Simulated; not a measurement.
**C12H8I2: a spread of methods and bases**

How do the results and run time of C12H8I2 respond when the settings are drawn wide?

Program: an electronic-structure code, Gaussian basis. Level of theory: the settings change from run to run. These are calculated values, not measurements.

5 further runs of the same task are left out: 4 that didn't finish, 1 set aside as unsound or not needed. Runs told in other sessions of the task aren't counted.

## (1) The geometry

An earlier r2SCAN-D4/def2-SVP relaxation fixed the geometry. I takes a core potential in def2 sets; no spin-orbit term is included.

22 atoms, charge 0, spin multiplicity 1.

Atoms are counted from 1 here; the program's logs count them from 0.

Bond lengths: I1–C9 2.119 Å, C2–C3 1.397 Å, C2–C7 1.397 Å, C2–H15 1.094 Å, C3–C4 1.395 Å, C3–H16 1.094 Å, C4–C5 1.406 Å, C4–H17 1.094 Å, C5–C6 1.406 Å, C5–C14 1.488 Å, C6–C7 1.398 Å, C6–I8 2.119 Å, C7–H18 1.092 Å, C9–C10 1.398 Å, C9–C14 1.406 Å, C10–C11 1.397 Å, C10–H19 1.092 Å, C11–C12 1.397 Å and more. Angles: C3–C2–C7 120.1°, C3–C2–H15 120.4°, C7–C2–H15 119.4°, C2–C3–C4 119.8°, C2–C3–H16 120.3°, C4–C3–H16 119.9°, C3–C4–C5 121.3°, C3–C4–H17 120.4°, C5–C4–H17 118.3°, C4–C5–C6 117.9°, C4–C5–C14 119.4°, C6–C5–C14 122.7°, C5–C6–C7 121.4°, C5–C6–I8 120.3°, C7–C6–I8 118.3°, C2–C7–C6 119.5°, C2–C7–H18 120.4°, C6–C7–H18 120.1° and more.

## (2) B3LYP/def2-SVPD

Contents of in.yaml:

```yaml
crystal:
  periodic: [false, false, false]
  atoms:
    - {symbol: I, position_ang: [-2.836273, -1.228229, -0.302117]}
    - {symbol: C, position_ang: [-0.516121, 3.206644, -1.465612]}
    - {symbol: C, position_ang: [-0.115203, 2.128824, -2.259347]}
    - {symbol: C, position_ang: [0.089005, 0.877719, -1.677264]}
    - {symbol: C, position_ang: [-0.104248, 0.673300, -0.299553]}
    - {symbol: C, position_ang: [-0.502943, 1.774027, 0.478555]}
    - {symbol: C, position_ang: [-0.711395, 3.033004, -0.093483]}
    - {symbol: I, position_ang: [-0.811996, 1.553090, 2.563233]}
    - {symbol: C, position_ang: [-0.872960, -1.653073, 0.372000]}
    - {symbol: C, position_ang: [-0.615801, -2.915440, 0.916049]}
    - {symbol: C, position_ang: [0.668685, -3.219632, 1.372697]}
    - {symbol: C, position_ang: [1.688519, -2.268474, 1.284254]}
    - {symbol: C, position_ang: [1.419210, -1.012031, 0.741447]}
    - {symbol: C, position_ang: [0.134290, -0.676857, 0.279084]}
    - {symbol: H, position_ang: [-0.680860, 4.192015, -1.911084]}
    - {symbol: H, position_ang: [0.038643, 2.261601, -3.333818]}
    - {symbol: H, position_ang: [0.397968, 0.025702, -2.290571]}
    - {symbol: H, position_ang: [-1.024420, 3.872777, 0.531024]}
    - {symbol: H, position_ang: [-1.416088, -3.655939, 0.982947]}
    - {symbol: H, position_ang: [0.867337, -4.207301, 1.798843]}
    - {symbol: H, position_ang: [2.695444, -2.503892, 1.639818]}
    - {symbol: H, position_ang: [2.209214, -0.257843, 0.672889]}
basis:
  gaussian: {orbitals: def2-SVPD}
hamiltonian: {xc: {name: B3LYP}}
scf: {omitted_lower_state_checks: [starts]}
output: {forces: true}
```

On the command line:

```sh
$ dft run in.yaml --threads 4 --pin off --events-out ev --progress --plain --max-ram 6963MiB
```

Log, cut to the lines that bear on the results:

```text
Functional definition: B3LYP
  name "B3LYP"
  cite "Stephens, Devlin, Chabalowski & Frisch, J. Phys. Chem. 98, 11623 (1994) doi:10.1021/j100096a001"
  cite "Becke, Phys. Rev. A 38, 3098 (1988) doi:10.1103/PhysRevA.38.3098"
  cite "Lee, Yang & Parr, Phys. Rev. B 37, 785 (1988) doi:10.1103/PhysRevB.37.785"
  cite "Vosko, Wilk & Nusair, Can. J. Phys. 58, 1200 (1980) doi:10.1139/p80-159"
[...]
3940 factors; integrals over basis functions are off by at most 9.9e-4 eV
[...]
mean field -28772.38249179 eV, -1057.3655539521 hartree, gradient 6.7e-5 eV, S^2 0.000000; 0 other end points of the search recorded, 0 dependent functions left out
[...]
reference -28772.38290617 eV, -1057.3655691801 hartree; 65, 65 occupied and 309, 309 virtual orbitals, 3940 factors
Total energy: -28772.38290617 eV, -1057.3655691801 hartree
Atom 0 at    -2.836273    -1.228229    -0.302117 Å, force    -0.222546    -0.040102    -0.066636 eV/Å
Atom 1 at    -0.516121     3.206644    -1.465612 Å, force    -0.035320     0.103902    -0.039509 eV/Å
Atom 2 at    -0.115203     2.128824    -2.259347 Å, force     0.033205     0.006231    -0.086767 eV/Å
Atom 3 at     0.089005     0.877719    -1.677264 Å, force     0.026953    -0.043686    -0.034968 eV/Å
Atom 4 at    -0.104248     0.673300    -0.299553 Å, force    -0.001446     0.154576    -0.074397 eV/Å
Atom 5 at    -0.502943     1.774027     0.478555 Å, force     0.024897     0.010639    -0.126879 eV/Å
Atom 6 at    -0.711395     3.033004    -0.093483 Å, force     0.002362     0.033902     0.026543 eV/Å
Atom 7 at    -0.811996     1.553090     2.563233 Å, force    -0.035220     0.058704     0.221401 eV/Å
Atom 8 at    -0.872960    -1.653073     0.372000 Å, force     0.122227    -0.013454     0.047460 eV/Å
Atom 9 at    -0.615801    -2.915440     0.916049 Å, force    -0.030261    -0.030963    -0.008950 eV/Å
Atom 10 at     0.668685    -3.219632     1.372697 Å, force     0.011629    -0.103210     0.048267 eV/Å
Atom 11 at     1.688519    -2.268474     1.284254 Å, force     0.087855    -0.015226     0.016597 eV/Å
Atom 12 at     1.419210    -1.012031     0.741447 Å, force     0.051320     0.033671    -0.017144 eV/Å
Atom 13 at     0.134290    -0.676857     0.279084 Å, force     0.047198    -0.161984     0.043606 eV/Å
Atom 14 at    -0.680860     4.192015    -1.911084 Å, force     0.017780    -0.089773     0.033276 eV/Å
Atom 15 at     0.038643     2.261601    -3.333818 Å, force    -0.015104    -0.009664     0.095825 eV/Å
Atom 16 at     0.397968     0.025702    -2.290571 Å, force    -0.035061     0.105412     0.053343 eV/Å
Atom 17 at    -1.024420     3.872777     0.531024 Å, force     0.033264    -0.076080    -0.078416 eV/Å
Atom 18 at    -1.416088    -3.655939     0.982947 Å, force     0.094718     0.065046    -0.002506 eV/Å
Atom 19 at     0.867337    -4.207301     1.798843 Å, force    -0.010598     0.089462    -0.037619 eV/Å
Atom 20 at     2.695444    -2.503892     1.639818 Å, force    -0.090332     0.018325    -0.029740 eV/Å
Atom 21 at     2.209214    -0.257843     0.672889 Å, force    -0.077521    -0.095728     0.017214 eV/Å
Dipole moment:     0.319249    -0.028109    -0.197390 e Å
Checks for a lower state left out: starts
```

Wall time 38 s (4 threads of Arm Neoverse V2, shared host); peak memory 3.2 GiB.

Largest force 0.236 eV/Å, dipole 1.81 D.

## (3) PBE/def2-SVP

Set apart from the defaults: unrestricted orbitals, D4 dispersion.

in.yaml: that of step 2 with these lines changed.

```diff
@@ -26,5 +26,5 @@
 basis:
-  gaussian: {orbitals: def2-SVPD}
-hamiltonian: {xc: {name: B3LYP}}
-scf: {omitted_lower_state_checks: [starts]}
+  gaussian: {orbitals: def2-SVP}
+magnetization: {spin_polarized: true, initial_magnetization: 0}
+hamiltonian: {xc: {name: PBE}, dispersion: d4}
 output: {forces: true}
```

The command is unchanged.

Log, cut to the lines that bear on the results:

```text
Functional definition: PBE
  name "PBE"
  cite "Perdew, Burke & Ernzerhof, Phys. Rev. Lett. 77, 3865 (1996) doi:10.1103/PhysRevLett.77.3865"
  parent pbe
[...]
2992 factors; their error is unknown
[...]
mean field -28750.10546221 eV, -1056.5468882147 hartree, gradient 3.1e-6 eV, S^2 0.000000; 0 other end points of the search recorded, 0 dependent functions left out
[...]
reference -28750.10551017 eV, -1056.5468899774 hartree; 65, 65 occupied and 195, 195 virtual orbitals, 2992 factors
Total energy: -28751.16343914 eV, -1056.5857681499 hartree
Atom 0 at    -2.836273    -1.228229    -0.302117 Å, force    -0.066139     0.038355    -0.025660 eV/Å
Atom 1 at    -0.516121     3.206644    -1.465612 Å, force    -0.018336     0.036347    -0.019591 eV/Å
Atom 2 at    -0.115203     2.128824    -2.259347 Å, force     0.015759     0.004201    -0.047184 eV/Å
[...]
Atom 12 at     1.419210    -1.012031     0.741447 Å, force     0.015909     0.029220    -0.009976 eV/Å
Atom 13 at     0.134290    -0.676857     0.279084 Å, force    -0.014921     0.145944    -0.040437 eV/Å
Atom 14 at    -0.680860     4.192015    -1.911084 Å, force    -0.033592     0.211639    -0.096698 eV/Å
Atom 15 at     0.038643     2.261601    -3.333818 Å, force     0.032299     0.028704    -0.228146 eV/Å
Atom 16 at     0.397968     0.025702    -2.290571 Å, force     0.059923    -0.166549    -0.120341 eV/Å
Atom 17 at    -1.024420     3.872777     0.531024 Å, force    -0.065967     0.180841     0.136428 eV/Å
Atom 18 at    -1.416088    -3.655939     0.982947 Å, force    -0.172728    -0.159148     0.010415 eV/Å
Atom 19 at     0.867337    -4.207301     1.798843 Å, force     0.044130    -0.212011     0.090830 eV/Å
Atom 20 at     2.695444    -2.503892     1.639818 Å, force     0.213959    -0.051141     0.076407 eV/Å
Atom 21 at     2.209214    -0.257843     0.672889 Å, force     0.153398     0.147206    -0.011343 eV/Å
Dipole moment:     0.276125    -0.024263    -0.170644 e Å
```

Run time: 14 s. Hardware: 4 threads of Arm Neoverse V2, shared host.

Largest force 0.236 eV/Å, dipole 1.56 D, ⟨S²⟩ 0.000.

## (4) r2SCAN/def2-TZVP

This run has charge +1, multiplicity 2, atoms shaken by 0.03 Å, relativity set to scalar, the search for lower states set to off.

Contents of in.yaml:

```yaml
crystal:
  periodic: [false, false, false]
  atoms:
    - {symbol: I, position_ang: [-2.826071, -1.183670, -0.340937]}
    - {symbol: C, position_ang: [-0.488532, 3.229706, -1.472421]}
    - {symbol: C, position_ang: [-0.126449, 2.176723, -2.249860]}
    - {symbol: C, position_ang: [0.116171, 0.877573, -1.651774]}
    - {symbol: C, position_ang: [-0.113969, 0.658580, -0.292374]}
    - {symbol: C, position_ang: [-0.489293, 1.761805, 0.515977]}
    - {symbol: C, position_ang: [-0.742182, 3.064459, -0.071716]}
    - {symbol: I, position_ang: [-0.826251, 1.589362, 2.531073]}
    - {symbol: C, position_ang: [-0.894388, -1.710215, 0.392154]}
    - {symbol: C, position_ang: [-0.637317, -2.941225, 0.905727]}
    - {symbol: C, position_ang: [0.694670, -3.237220, 1.381266]}
    - {symbol: C, position_ang: [1.699478, -2.272764, 1.259004]}
    - {symbol: C, position_ang: [1.422966, -1.050192, 0.744248]}
    - {symbol: C, position_ang: [0.132445, -0.637165, 0.280250]}
    - {symbol: H, position_ang: [-0.672545, 4.111234, -1.909469]}
    - {symbol: H, position_ang: [0.037076, 2.281242, -3.382092]}
    - {symbol: H, position_ang: [0.394032, 0.001242, -2.312298]}
    - {symbol: H, position_ang: [-1.021428, 3.906493, 0.524684]}
    - {symbol: H, position_ang: [-1.373087, -3.628465, 1.021641]}
    - {symbol: H, position_ang: [0.866726, -4.247654, 1.865237]}
    - {symbol: H, position_ang: [2.576821, -2.527237, 1.677935]}
    - {symbol: H, position_ang: [2.260426, -0.280582, 0.658332]}
basis:
  gaussian: {orbitals: def2-TZVP}
total_charge: 1
magnetization: {spin_polarized: true, initial_magnetization: 1}
hamiltonian: {xc: {name: r2SCAN}, pseudopotentials: {relativity: scalar}}
scf: {lower_state_search: off}
output: {forces: true}
```

Launched as before.

Log, cut to the lines that bear on the results:

```text
Functional definition: r2SCAN
  name "r2SCAN"
  cite "Furness, Kaplan, Ning, Perdew & Sun, J. Phys. Chem. Lett. 11, 8208 (2020) doi:10.1021/acs.jpclett.0c02405"
  cite "Furness, Kaplan, Ning, Perdew & Sun, J. Phys. Chem. Lett. 11, 9248 (2020) doi:10.1021/acs.jpclett.0c03077"
  parent r2scan
[...]
3246 factors; their error is unknown
[...]
mean field -28775.38182703 eV, -1057.4757774890 hartree, gradient 3.9e-6 eV, S^2 0.758081; 0 other end points of the search recorded, 0 dependent functions left out
[...]
reference -28775.38184877 eV, -1057.4757782878 hartree; 65, 64 occupied and 455, 456 virtual orbitals, 3246 factors
Total energy: -28775.38184877 eV, -1057.4757782878 hartree
Relativity: scalar
Atom 0 at    -2.826071    -1.183670    -0.340937 Å, force     0.562288    -0.430423     0.212985 eV/Å
[...]
Atom 14 at    -0.672545     4.111234    -1.909469 Å, force    -0.590616     3.389366    -1.385800 eV/Å
Atom 15 at     0.037076     2.281242    -3.382092 Å, force    -0.357596    -0.095317     1.880297 eV/Å
Atom 16 at     0.394032     0.001242    -2.312298 Å, force    -0.263252     1.165279     0.882740 eV/Å
Atom 17 at    -1.021428     3.906493     0.524684 Å, force    -0.274808     0.253801     0.337570 eV/Å
Atom 18 at    -1.373087    -3.628465     1.021641 Å, force    -2.133289    -2.051753     0.218604 eV/Å
Atom 19 at     0.866726    -4.247654     1.865237 Å, force    -0.079057     1.395110    -0.701821 eV/Å
Atom 20 at     2.576821    -2.527237     1.677935 Å, force     3.328430    -0.447765     1.089225 eV/Å
Atom 21 at     2.260426    -0.280582     0.658332 Å, force    -1.167155    -1.044188     0.173597 eV/Å
Dipole moment:     0.647069     0.024167    -0.350746 e Å
Checks for a lower state left out: stability, starts, cluster_reference, orbital_swaps, neighbouring_geometries, increment
```

Run time: 63 s. Hardware: 4 threads of Arm Neoverse V2, shared host; peak memory 1.9 GiB.

Largest force 4.191 eV/Å, ⟨S²⟩ 0.758.

## (5) The runs in one table

| level | charge | multiplicity | geometry | functions | energy (eV) | time |
| --- | --- | --- | --- | --- | --- | --- |
| B3LYP/def2-SVPD | 0 | 1 | relaxed | 374 | -28772.383 | 38 s |
| PBE/def2-SVP | 0 | 1 | relaxed | 260 | -28751.163 | 14 s |
| r2SCAN/def2-TZVP | 1 | 2 | shaken | 520 | -28775.382 | 63 s |

## (6) Summary of results

| quantity | value |
| --- | --- |
| runs | 3 |
| quickest | PBE/def2-SVP, 14 s |
| slowest | r2SCAN/def2-TZVP, 63 s |
| spread of total energies, same state and geometry | 21.2 eV |
| dipole, same state and geometry | 1.56 to 1.81 D |

In words: Run time spans a factor of 4, from PBE/def2-SVP to r2SCAN/def2-TZVP. The jobs differ in tasks and options as well as level. Total energies at one charge and spin differ by 21 eV between levels, so only differences within one level mean anything. At the r2SCAN-D4/def2-SVP geometry and in the same state, the sound runs without point charges leave forces up to 0.24 eV/Å (PBE/def2-SVP).
